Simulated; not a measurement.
# Zr2BiF: a trial structure relaxed

The task: take a trial cell of Zr2BiF to zero force and stress.

Method: DFT PBE, scalar-relativistic, plane waves, PAW.

## (1) The system as given

Symmetry: P3m1, No. 156, trigonal system. The conventional cell has a = 3.900 Å, b = 3.900 Å, c = 6.145 Å, α = 90.00°, β = 90.00°, γ = 120.00°. Zr (site symmetry 3m) is surrounded by 1 F at 2.36 Å and 3 Bi at 2.70 Å. Around Zr (site symmetry 3m) lie 3 F at 2.33 Å. Bi (site symmetry 3m) has 6 Zr at 2.70 to 2.81 Å in its first shell of neighbours. F (site symmetry 3m) has 4 Zr at 2.33 to 2.36 Å in its first shell of neighbours.

As a file:

```cif
data_structure
_symmetry_space_group_name_H-M 'P3m1'
_symmetry_Int_Tables_number 156
_cell_length_a 3.9004
_cell_length_b 3.9004
_cell_length_c 6.1446
_cell_angle_alpha 90.000
_cell_angle_beta 90.000
_cell_angle_gamma 120.000
_cell_volume 80.95
loop_
_atom_site_label
_atom_site_type_symbol
_atom_site_symmetry_multiplicity
_atom_site_Wyckoff_symbol
_atom_site_fract_x
_atom_site_fract_y
_atom_site_fract_z
_atom_site_occupancy
Zr1 Zr 1 c 0.66667 0.33333 0.25381 1
Zr2 Zr 1 b 0.33333 0.66667 0.73818 1
Bi1 Bi 1 a 0.00000 0.00000 0.01148 1
F1 F 1 c 0.66667 0.33333 0.63853 1
```

The cell is invented: species swapped into a database cell of ErCuTe2 (P3m1, No. 156), with Bi on the Er sites, F on the Cu sites and Zr on the Te sites. The dimensions are guesses.

## (2) The guess as it stands, on a coarse mesh

Contents of input.yaml:

```yaml
crystal:
  lattice:
    - [3.90035167, 0.0, 0.0]
    - [-1.95017583, 3.37780363, 0.0]
    - [0.0, 0.0, 6.14464334]
  atoms:
    - { symbol: Zr, position: [0.66666667, 0.33333333, 0.25380999] }
    - { symbol: Zr, position: [0.33333333, 0.66666667, 0.73818302] }
    - { symbol: Bi, position: [0.0, 0.0, 0.011479] }
    - { symbol: F, position: [0.66666667, 0.33333333, 0.63852799] }
basis:
  ecutwfc: 420
kpoints:
  mp_grid: { grid: [6, 6, 4] }
hamiltonian:
  xc: pbe
scf:
  occupations: { method: gaussian, width: 0.1 }
  lower_state_search: "off"
output:
  forces: true
  stress: true
  eigenvalues: true
```

The run is started by

```bash
$ dft run input.yaml --threads 1 --pin off --max-ram 2560MiB --backend cpu --events-out ev --progress --plain --runs-dir out
```

Standard output, shortened:

```text
[...]
SCF converged after 7 iterations
Free energy (F): -21572.246484 eV
[...]
E sigma→0 (E₀):  -21572.240431 eV
Entropy (-TS):   -0.012106 eV (-3.027 meV/atom)
Fermi energy:    13.936129 eV
[...]
--- Forces (eV/Å), atoms counted from 1 ---
  atom   1  Zr     0.00000000     0.00000000     4.29483006
  atom   2  Zr    -0.00000000    -0.00000000    -2.35557075
  atom   3  Bi    -0.00000000    -0.00000000    -1.06295367
  atom   4  F     -0.00000000    -0.00000000    -0.87625618
[...]
--- Stress (GPa, compression-positive) ---
       13.999771       0.000000       0.000000
        0.000000      13.999771       0.000000
        0.000000       0.000000      13.208637
  P = ⅓ Tr σ = 13.7361 GPa (137.361 kbar)
--- Band table (eV; the first three rows and the last of 24) ---
[...]
```

Run time: 2.4 s. Hardware: 1 thread of INTEL XEON PLATINUM 8581C at 2.30GHz (Emerald Rapids), shared host; peak memory 0.39 GiB.

The probe gives pressure 13.7 GPa, largest force 4.29 eV/Å, gap on this mesh none (metal). A guess like this is first relaxed loosely on the coarse mesh.

## (3) Rough relaxation on the coarse mesh

input.yaml: that of step 2 with these lines changed.

```diff
@@ -23 +23,6 @@
   eigenvalues: true
+relax:
+  adjacent_minimum: "off"
+  f_tol: 0.04
+  max_steps: 70
+  cell: { stress_tol: 0.4 }
```

The run is started by

```bash
$ dft run input.yaml --threads 1 --pin off --max-ram 2560MiB --backend cpu --events-out ev --progress --plain --runs-dir out
```

Standard output:

```text
Warning: RAYON_NUM_THREADS=1 ignored (pool sized by the plan → 1); use --threads N
Engine: dft, x86_64-unknown-linux-gnu
Pseudopotentials: kind: paw
Pseudopotential: Zr, paw, valence charge 12, recommended cutoff 420 eV (normal), Zr.paw
Pseudopotential: Bi, paw, valence charge 15, recommended cutoff 420 eV (normal), Bi.paw
Pseudopotential: F, paw, valence charge 7, recommended cutoff 420 eV (normal), F.paw
Functional definition: PBE
  parameter kappa = 0.804
  parameter beta = 0.06672455060314922
  exchange = pbe_x(kappa = kappa, mu = beta*pi^2/3)
  correlation = pbe_c(beta = beta)
Crystal: 4 atoms, lattice volume = 80.953 Å³
Basis set: ecut = 420 eV, 1593 PW (Γ), exchange–correlation on 54×54×90 points (8 copies of the dense FFT grid, shifted against one another)
Bands: 28, of which v1, the nominal top of the filled ones, is band 23 counted from 1 (22 counted from 0)
Symmetry: 6 space group operations
Space group: P3m1 (ITA 156), of the structure as read, at distance tolerance 4.3e-5 Å
k-points: 24 of 144 (time reversal used)
Non-local potential: Zr, projectors of the file, l = 0: 3, l = 1: 2, l = 2: 2, l = 3: 2
Non-local potential: Bi, projectors of the file, l = 0: 2, l = 1: 2, l = 2: 2, l = 3: 2
Non-local potential: F, projectors of the file, l = 0: 2, l = 1: 2, l = 2: 1
PAW form: soft (Blöchl's): semilocal exchange-correlation on the pseudo side does not see the compensation charge
PAW one-centre angular grid: Zr, 590 points (default); XC on 64 Gauss nodes
PAW one-centre angular grid: Bi, 590 points (default); XC on 64 Gauss nodes
PAW one-centre angular grid: F, 110 points (default); XC on 64 Gauss nodes
Initial density: superposition of atomic densities (neutral atoms: chi_scale 0, normalization atom), corrected by the library's trained network
Initial wavefunctions: pseudopotential atomic-orbital guess
Functional: x = pbe(κ = 0.804, μ = 0.2195149727645171), c = pbe(β = 0.06672455060314922)
SCF iter   1: F=—  HF=-21572.258984 eV  |F-HF|=—  |Δ(HF+E_count)|=         —  Δρ=7.70e-3  dr2=1.21e-1  ethr=1.77e-3  ⟨swp⟩=5.6  Hψ=2841  notcnv=0
preconditioner: auto → Kerker (q_TF=auto, 2.483 Å⁻¹)  [metal: Δε(μ)=0.081 eV  Ē_g=6.786 eV  σ=0.100 eV  W_gap=0.41  n_scr=22 (ndim 8)  ℏωp=17.5 eV  f_vac=0.000  D(μ)=2.01/eV (n_scr^D=10)]
SCF iter   2: F=—  HF=-21572.249435 eV  |F-HF|=—  |Δ(HF+E_count)|=   9.55e-3  Δρ=3.77e-3  dr2=3.09e-2  ethr=2.63e-4  ⟨swp⟩=1.0  Hψ=864  notcnv=0
SCF iter   3: F=—  HF=-21572.246664 eV  |F-HF|=—  |Δ(HF+E_count)|=   2.77e-3  Δρ=1.10e-3  dr2=1.52e-3  ethr=6.71e-5  ⟨swp⟩=1.9  Hψ=699  notcnv=0
SCF iter   4: F=—  HF=-21572.246437 eV  |F-HF|=—  |Δ(HF+E_count)|=   2.27e-4  Δρ=4.18e-4  dr2=2.87e-4  ethr=3.30e-6  ⟨swp⟩=2.0  Hψ=847  notcnv=0
SCF iter   5: F=—  HF=-21572.246393 eV  |F-HF|=—  |Δ(HF+E_count)|=   4.38e-5  Δρ=8.19e-5  dr2=9.18e-6  ethr=6.24e-7  ⟨swp⟩=2.0  Hψ=777  notcnv=0
SCF iter   6: F=—  HF=-21572.246484 eV  |F-HF|=—  |Δ(HF+E_count)|=   9.10e-5  Δρ=2.34e-5  dr2=8.51e-7  ethr=2.00e-8  ⟨swp⟩=2.0  Hψ=1192  notcnv=0
SCF iter   7: F=-21572.246484 eV  HF=-21572.246484 eV  |F-HF|=2.57e-8  |Δ(HF+E_count)|=   2.75e-8  Δρ=6.62e-6  dr2=7.11e-8  ethr=2.17e-10  ⟨swp⟩=7.8  Hψ=3132  notcnv=0
SCF 1 converged in 7 iterations: F = -21572.246484 eV  dr2 = 7.11e-8
relax step   1: F+E_penalty+E_count = -21572.24648406 eV  Δ(F+E_penalty+E_count) = +0.000e0 eV  max|allowed force component| = 4.295e0 eV/Å  Δτ_max = 0.0000 Å  P = +13.736 GPa  Ω = 80.953 Å³  (7 SCF iters, dr2 threshold 1.00e-7 eV, accepted)
Crystal: 4 atoms, lattice volume = 85.925 Å³
Basis set: ecut = 420 eV, 1713 PW (Γ), exchange–correlation on 54×54×90 points (8 copies of the dense FFT grid, shifted against one another)
Initial density: handed on by an earlier stage of this run
Initial wavefunctions: those handed on with the density
SCF iter   1: F=—  HF=-21573.826027 eV  |F-HF|=—  |Δ(HF+E_count)|=         —  Δρ=2.69e-2  dr2=2.84e0  ethr=3.10e-3  ⟨swp⟩=7.2  Hψ=3232  notcnv=0
preconditioner: auto → Kerker (q_TF=auto, 2.458 Å⁻¹)  [metal: Δε(μ)=0.071 eV  Ē_g=6.662 eV  σ=0.100 eV  W_gap=0.38  n_scr=22 (ndim 8)  ℏωp=17.0 eV  f_vac=0.000  D(μ)=1.29/eV (n_scr^D=2)]
SCF iter   2: F=—  HF=-21573.567110 eV  |F-HF|=—  |Δ(HF+E_count)|=   2.59e-1  Δρ=1.45e-2  dr2=1.07e0  ethr=3.10e-3  ⟨swp⟩=1.6  Hψ=886  notcnv=0  defer=5
preconditioner: auto → Resta (q_TF=auto, 2.458 Å⁻¹)  ε∞=7.6  [insulator: Δε(μ)=0.101 eV  Ē_g=6.625 eV  σ=0.100 eV  W_gap=0.51  n_scr=22 (ndim 8)  ℏωp=17.0 eV  f_vac=0.000  D(μ)=1.09/eV (n_scr^D=2)  ε∞_Penn≈7.6]
SCF iter   3: F=—  HF=-21573.366463 eV  |F-HF|=—  |Δ(HF+E_count)|=   2.01e-1  Δρ=3.85e-3  dr2=3.64e-2  ethr=2.33e-3  ⟨swp⟩=2.2  Hψ=890  notcnv=0  defer=13
SCF iter   4: F=—  HF=-21573.357938 eV  |F-HF|=—  |Δ(HF+E_count)|=   8.52e-3  Δρ=2.95e-3  dr2=4.03e-3  ethr=7.91e-5  ⟨swp⟩=2.1  Hψ=1076  notcnv=0  defer=10
SCF iter   5: F=—  HF=-21573.356960 eV  |F-HF|=—  |Δ(HF+E_count)|=   9.78e-4  Δρ=4.95e-4  dr2=2.24e-4  ethr=8.77e-6  ⟨swp⟩=2.0  Hψ=1036  notcnv=0  defer=10
SCF iter   6: F=—  HF=-21573.356851 eV  |F-HF|=—  |Δ(HF+E_count)|=   1.09e-4  Δρ=9.24e-5  dr2=1.05e-5  ethr=4.87e-7  ⟨swp⟩=2.0  Hψ=860  notcnv=0  defer=10
SCF iter   7: F=—  HF=-21573.356851 eV  |F-HF|=—  |Δ(HF+E_count)|=   5.71e-7  Δρ=2.23e-5  dr2=5.55e-7  ethr=2.29e-8  ⟨swp⟩=2.0  Hψ=818  notcnv=0  defer=10
SCF iter   8: F=-21573.356851 eV  HF=-21573.356851 eV  |F-HF|=1.07e-8  |Δ(HF+E_count)|=   7.81e-8  Δρ=5.44e-6  dr2=2.70e-8  ethr=8.70e-10  ⟨swp⟩=8.6  Hψ=3183  notcnv=0
SCF 2 converged in 8 iterations: F = -21573.356851 eV  dr2 = 2.70e-8
relax step   2: F+E_penalty+E_count = -21573.35685143 eV  Δ(F+E_penalty+E_count) = -1.110e0 eV  max|allowed force component| = 1.737e0 eV/Å  Δτ_max = 0.1949 Å  P = +1.863 GPa  Ω = 85.925 Å³  energy of the carried Pulay correction = -5.289e-3 eV  (8 SCF iters, dr2 threshold 4.00e-7 eV, accepted)
Crystal: 4 atoms, lattice volume = 87.059 Å³
iter 1 solved again at ethr=2.03e-3 eV; its pass at ethr=3.10e-3 eV (dr2=9.33e-1 eV) is discarded
SCF iter   1: F=—  HF=-21573.911325 eV  |F-HF|=—  |Δ(HF+E_count)|=         —  Δρ=1.59e-2  dr2=9.34e-1  ethr=2.03e-3  ⟨swp⟩=1.0  Hψ=4223  notcnv=0
preconditioner: auto → Kerker (q_TF=auto, 2.453 Å⁻¹)  [metal: Δε(μ)=0.026 eV  Ē_g=6.601 eV  σ=0.100 eV  W_gap=0.15  n_scr=22 (ndim 8)  ℏωp=16.9 eV  f_vac=0.000  D(μ)=1.38/eV (n_scr^D=2)]
SCF iter   2: F=—  HF=-21573.813828 eV  |F-HF|=—  |Δ(HF+E_count)|=   9.75e-2  Δρ=9.41e-3  dr2=4.26e-1  ethr=2.03e-3  ⟨swp⟩=1.2  Hψ=678  notcnv=0
SCF iter   3: F=—  HF=-21573.724776 eV  |F-HF|=—  |Δ(HF+E_count)|=   8.91e-2  Δρ=2.32e-3  dr2=1.93e-2  ethr=9.27e-4  ⟨swp⟩=2.4  Hψ=917  notcnv=0
SCF iter   4: F=—  HF=-21573.720503 eV  |F-HF|=—  |Δ(HF+E_count)|=   4.27e-3  Δρ=8.01e-4  dr2=6.07e-4  ethr=4.19e-5  ⟨swp⟩=2.0  Hψ=914  notcnv=0
SCF iter   5: F=—  HF=-21573.720516 eV  |F-HF|=—  |Δ(HF+E_count)|=   1.27e-5  Δρ=2.29e-4  dr2=5.84e-5  ethr=1.32e-6  ⟨swp⟩=2.1  Hψ=936  notcnv=0
SCF iter   6: F=—  HF=-21573.720739 eV  |F-HF|=—  |Δ(HF+E_count)|=   2.23e-4  Δρ=8.59e-5  dr2=7.72e-6  ethr=1.27e-7  ⟨swp⟩=2.9  Hψ=1151  notcnv=0
SCF iter   7: F=—  HF=-21573.720738 eV  |F-HF|=—  |Δ(HF+E_count)|=   6.06e-7  Δρ=4.70e-5  dr2=1.28e-6  ethr=1.68e-8  ⟨swp⟩=2.0  Hψ=1018  notcnv=0
SCF iter   8: F=-21573.720738 eV  HF=-21573.720738 eV  |F-HF|=3.17e-8  |Δ(HF+E_count)|=   2.58e-7  Δρ=1.28e-5  dr2=1.09e-7  ethr=8.70e-10  ⟨swp⟩=8.1  Hψ=3071  notcnv=0
SCF 3 converged in 8 iterations: F = -21573.720738 eV  dr2 = 1.09e-7
relax step   3: F+E_penalty+E_count = -21573.72073799 eV  Δ(F+E_penalty+E_count) = -3.639e-1 eV  max|allowed force component| = 6.437e-1 eV/Å  Δτ_max = 0.1426 Å  P = -1.563 GPa  Ω = 87.059 Å³  energy of the carried Pulay correction = -6.452e-3 eV  (8 SCF iters, dr2 threshold 4.00e-7 eV, accepted)
[... 13 lines left out ...]
relax step   4: F+E_penalty+E_count = -21573.77874239 eV  Δ(F+E_penalty+E_count) = -5.800e-2 eV  max|allowed force component| = 1.092e-1 eV/Å  Δτ_max = 0.0757 Å  P = -1.098 GPa  Ω = 86.216 Å³  energy of the carried Pulay correction = -5.588e-3 eV  (8 SCF iters, dr2 threshold 4.00e-7 eV, accepted)
[... 11 lines left out ...]
relax step   5: F+E_penalty+E_count = -21573.78722488 eV  Δ(F+E_penalty+E_count) = -8.482e-3 eV  max|allowed force component| = 6.565e-2 eV/Å  Δτ_max = 0.0081 Å  P = -0.443 GPa  Ω = 85.439 Å³  energy of the carried Pulay correction = -4.786e-3 eV  (6 SCF iters, dr2 threshold 4.00e-7 eV, accepted)
[... 12 lines left out ...]
relax step   6: F+E_penalty+E_count = -21573.78832615 eV  Δ(F+E_penalty+E_count) = -1.101e-3 eV  max|allowed force component| = 4.232e-2 eV/Å  Δτ_max = 0.0023 Å  P = -0.007 GPa  Ω = 85.067 Å³  energy of the carried Pulay correction = -4.399e-3 eV  (6 SCF iters, dr2 threshold 4.00e-7 eV, accepted)
[... 11 lines left out ...]
relax step   7: F+E_penalty+E_count = -21573.78842770 eV  Δ(F+E_penalty+E_count) = -1.015e-4 eV  max|allowed force component| = 3.791e-3 eV/Å  Δτ_max = 0.0022 Å  P = +0.009 GPa  Ω = 85.042 Å³  energy of the carried Pulay correction = -4.373e-3 eV  (6 SCF iters, dr2 threshold 1.12e-7 eV, accepted)
[... 11 lines left out ...]
relax step   8: F+E_penalty+E_count = -21573.79946805 eV  Δ(F+E_penalty+E_count) = -1.104e-2 eV  max|allowed force component| = 4.904e-3 eV/Å  Δτ_max = 0.0000 Å  P = +0.199 GPa  Ω = 85.042 Å³  stress off target by 4.72e-1 GPa  SCF on the basis re-selected at this cell (its energy is not comparable with the rows above)  (6 SCF iters)
[... 11 lines left out ...]
relax step   9: F+E_penalty+E_count = -21573.79972243 eV  Δ(F+E_penalty+E_count) = -2.544e-4 eV  max|allowed force component| = 3.561e-3 eV/Å  Δτ_max = 0.0022 Å  P = +0.019 GPa  Ω = 85.183 Å³  energy of the carried Pulay correction = -1.445e-4 eV  (6 SCF iters, dr2 threshold 4.00e-7 eV, accepted)
iter 1 solved again at ethr=7.80e-8 eV; its pass at ethr=3.10e-3 eV (dr2=3.59e-5 eV) is discarded
SCF iter   1: F=—  HF=-21573.799901 eV  |F-HF|=—  |Δ(HF+E_count)|=         —  Δρ=3.00e-5  dr2=1.12e-7  ethr=7.80e-8  ⟨swp⟩=3.6  Hψ=4597  notcnv=0
preconditioner: auto → Kerker (q_TF=auto, 2.462 Å⁻¹)  [metal: Δε(μ)=0.108 eV  Ē_g=6.831 eV  σ=0.100 eV  W_gap=0.49  n_scr=22 (ndim 8)  ℏωp=17.1 eV  f_vac=0.000  D(μ)=1.45/eV (n_scr^D=2)]
SCF iter   2: F=—  HF=-21573.799851 eV  |F-HF|=—  |Δ(HF+E_count)|=   5.05e-5  Δρ=1.59e-5  dr2=3.47e-8  ethr=2.43e-10  ⟨swp⟩=3.0  Hψ=1449  notcnv=0
SCF iter   3: F=—  HF=-21573.799851 eV  |F-HF|=—  |Δ(HF+E_count)|=   5.08e-7  Δρ=7.88e-6  dr2=1.15e-8  ethr=7.55e-11  ⟨swp⟩=1.6  Hψ=687  notcnv=0
iter 4 did not close the SCF: its close was put off for the readings that it lacked (scf_convergence_deferred on its scf_iter line)
SCF iter   4: F=-21573.799852 eV  HF=-21573.799852 eV  |F-HF|=8.26e-10  |Δ(HF+E_count)|=   1.46e-7  Δρ=9.27e-7  dr2=9.68e-10  ethr=2.50e-11  ⟨swp⟩=2.5  Hψ=976  notcnv=0
iter 5 did not close the SCF: its close was put off for the readings that it lacked (scf_convergence_deferred on its scf_iter line)
SCF iter   5: F=-21573.799852 eV  HF=-21573.799852 eV  |F-HF|=5.82e-11  |Δ(HF+E_count)|=   1.05e-9  Δρ=4.34e-7  dr2=1.62e-10  ethr=2.10e-12  ⟨swp⟩=2.0  Hψ=807  notcnv=0
SCF iter   6: F=-21573.799852 eV  HF=-21573.799852 eV  |F-HF|=1.09e-11  |Δ(HF+E_count)|=  3.64e-12  Δρ=2.51e-7  dr2=1.64e-11  ethr=1.00e-12  ⟨swp⟩=2.1  Hψ=2016  notcnv=0
SCF 10 converged in 6 iterations: F = -21573.799852 eV  dr2 = 1.64e-11
relax step  10: F+E_penalty+E_count = -21573.79985152 eV  Δ(F+E_penalty+E_count) = -1.291e-4 eV  max|allowed force component| = 3.202e-3 eV/Å  Δτ_max = 0.0000 Å  P = +0.020 GPa  Ω = 85.183 Å³  stress off target by 3.34e-2 GPa  SCF on the basis re-selected at this cell (its energy is not comparable with the rows above)  (6 SCF iters)
basis re-selected at this cell: Δ(F+E_penalty+E_count) = -1.291e-4 eV, ΔP = +0.001 GPa vs the last step (what re-selecting the basis moved, of the pressure what is left beyond the Pulay correction that the steps carried, after the strain that the cell walked since its last selection, with what the two solves' SCF thresholds leave and, on support functions, any second-order correction that the steps lacked; it is no measure of the basis error at this ecutwfc). This SCF's stress stands 3.34e-2 GPa from its target on what of the cell is left free (relax.cell.stress_tol is 4.00e-1 GPa) and its largest allowed force component is 3.20e-3 eV/Å (relax.f_tol is 4.00e-2 eV/Å): within both
SCF converged after 6 iterations
Free energy (F): -21573.799852 eV
Harris-Foulkes:  -21573.799852 eV  (|F-HF|=1.09e-11)
Internal energy: -21573.792622 eV  (E = F + TS)
E sigma→0 (E₀):  -21573.796237 eV
Entropy (-TS):   -0.007229 eV (-1.807 meV/atom)
Fermi energy:    13.144578 eV
--- Per-component energies (eV) ---
  E_band       = -311.220423
  E_kinetic    = 1175.583011
  E_local      = -3383.694776  (includes V_loc(G=0)·N_el)
  E_nonlocal   = 791.855746
  E_hartree    = 1122.829626
  E_xc         = -552.895938
  E_vxc        = -626.896078  (∫ρ·V_xc dr)
  E_paw        = -16772.893915  (= ΣΔE_a)
  E_vpaw       = -513.729217  (= ΣTr[D̂ρ^β])
  E_aug_tail   = 0.001661  (compensation charges beyond the density's cutoff)
  E_ewald      = -3954.578038
  E_smearing   = -0.007229  (= −TS)
  E_closure    = -0.000000  (closes the sum)
  Σ components = -21573.799852   (vs F -21573.799852, Δ=0.00e0)
--- Forces (eV/Å), atoms counted from 1 ---
  atom   1  Zr     0.00000000     0.00000000     0.00019268
  atom   2  Zr     0.00000000     0.00000000     0.00135833
  atom   3  Bi     0.00000000     0.00000000     0.00168945
  atom   4  F      0.00000000     0.00000000    -0.00318852
  max |Σ_I F_I| component: 5.19e-5 eV/Å
--- Stress (GPa, compression-positive) ---
        0.012983      -0.000000      -0.000000
       -0.000000       0.012983      -0.000000
       -0.000000      -0.000000       0.033414
  P = ⅓ Tr σ = 0.0198 GPa (0.198 kbar)
--- Band table (eV; the first three rows and the last of 24) ---
  k-point 0: bands = ["-37.0929", "-36.5126", "-15.4923", "-15.2250", "-15.2250", "-14.7643", "-14.3967", "-14.3967", "-13.8359", "-9.4728", "-9.4728", "-9.4534", "-9.4343", "-9.4343", "1.1800", "3.4354", "3.4354", "3.9703", "9.3556", "10.9824", "12.6855", "12.6855", "13.5122", "13.5169", "13.5169", "14.2122", "14.2122", "15.1267"]
  k-point 1: bands = ["-37.0928", "-36.5127", "-15.4906", "-15.2247", "-15.2247", "-14.7701", "-14.3971", "-14.3971", "-13.8311", "-9.4725", "-9.4725", "-9.4533", "-9.4343", "-9.4343", "1.1406", "3.4333", "3.4333", "4.0827", "8.7755", "11.7467", "12.4814", "12.4814", "13.6438", "13.9182", "13.9182", "14.2118", "14.2118", "15.1094"]
  k-point 2: bands = ["-37.0928", "-36.5127", "-15.4888", "-15.2244", "-15.2244", "-14.7759", "-14.3975", "-14.3975", "-13.8262", "-9.4722", "-9.4722", "-9.4532", "-9.4343", "-9.4343", "1.1030", "3.4314", "3.4314", "4.2008", "8.3762", "12.3256", "12.3491", "12.3491", "13.9694", "14.1319", "14.1319", "14.4316", "14.4316", "14.9180"]
  k-point 23: bands = ["-37.0749", "-36.5049", "-16.4669", "-15.3447", "-14.8790", "-14.7476", "-14.4765", "-14.4532", "-13.1011", "-9.4680", "-9.4664", "-9.4136", "-9.4132", "-9.4127", "2.5590", "3.5175", "3.7820", "4.0883", "9.4895", "9.9223", "10.0382", "11.6357", "12.1180", "14.1224", "14.1776", "14.5469", "14.9491", "15.8438"]
--- Relaxed structure (8 steps of the walk, 8 accepted, 2 SCFs on fresh bases) ---
  F+E_penalty+E_count = -21573.79985152 eV   max|allowed force component| = 3.202e-3 eV/Å   (the final SCF, on the basis selected at the relaxed cell)
  cell:  # Å, volume = 85.1834 Å³
    - [3.8518715118529587, -2.8508699343762193e-9, 1.439315706561999e-17]
    - [-1.9259357534575536, 3.3358185828036695, -3.0814879110195774e-33]
    - [2.2675087844447982e-17, 1.3091468048513898e-17, 6.629497413968315]
  atoms:
    - { symbol: Zr, position: [0.6666666666666666, 0.3333333333333333, 0.31234699159880364] }
    - { symbol: Zr, position: [0.33333333333333326, 0.6666666666666669, 0.6799008079703963] }
    - { symbol: Bi, position: [-6.55916723603212e-17, 2.7341244458232137e-17, 0.0043723355054976435] }
    - { symbol: F, position: [0.6666666666666666, 0.3333333333333333, 0.6453798649253017] }
```

Wall time 27 s (1 thread of INTEL XEON PLATINUM 8581C at 2.30GHz (Emerald Rapids), shared host); peak memory 0.43 GiB.

Relaxation path:

| step | energy from step 1 (eV/cell) | largest force component (eV/Å) | pressure (GPa) | volume (Å³) |
| --- | --- | --- | --- | --- |
| 1 | 0.0000 | 4.2948 | 13.74 | 80.95 |
| 2 | -1.1104 | 1.7372 | 1.86 | 85.92 |
| 3 | -1.4743 | 0.6437 | -1.56 | 87.06 |
| 4 | -1.5323 | 0.1092 | -1.10 | 86.22 |
| 5 | -1.5407 | 0.0657 | -0.44 | 85.44 |
| 6 | -1.5418 | 0.0423 | -0.01 | 85.07 |
| 7 | -1.5419 | 0.0038 | 0.01 | 85.04 |
| 8 | -1.5530 | 0.0049 | 0.20 | 85.04 |
| 9 | -1.5532 | 0.0036 | 0.02 | 85.18 |
| 10 | -1.5534 | 0.0032 | 0.02 | 85.18 |

Step 1 is the start. Steps 8, 10 each repeat the geometry before them on a plane-wave basis chosen anew, so the energy can jump there without any move.

|  | before | after | change |
| --- | --- | --- | --- |
| a (Å) | 3.900 | 3.852 | -1.2 % |
| b (Å) | 3.900 | 3.852 | -1.2 % |
| c (Å) | 6.145 | 6.629 | +7.9 % |
| volume (Å³/atom) | 20.24 | 21.30 | +5.2 % |
| shortest distance (Å) | 2.334 | 2.208 | -5.4 % |
| space group (0.01 Å) | P3m1 | P3m1 | same |

Forces and stress were held to the start's 6 operations: a distortion of lower symmetry was not tested.

(Continued in part 2 of 2.)
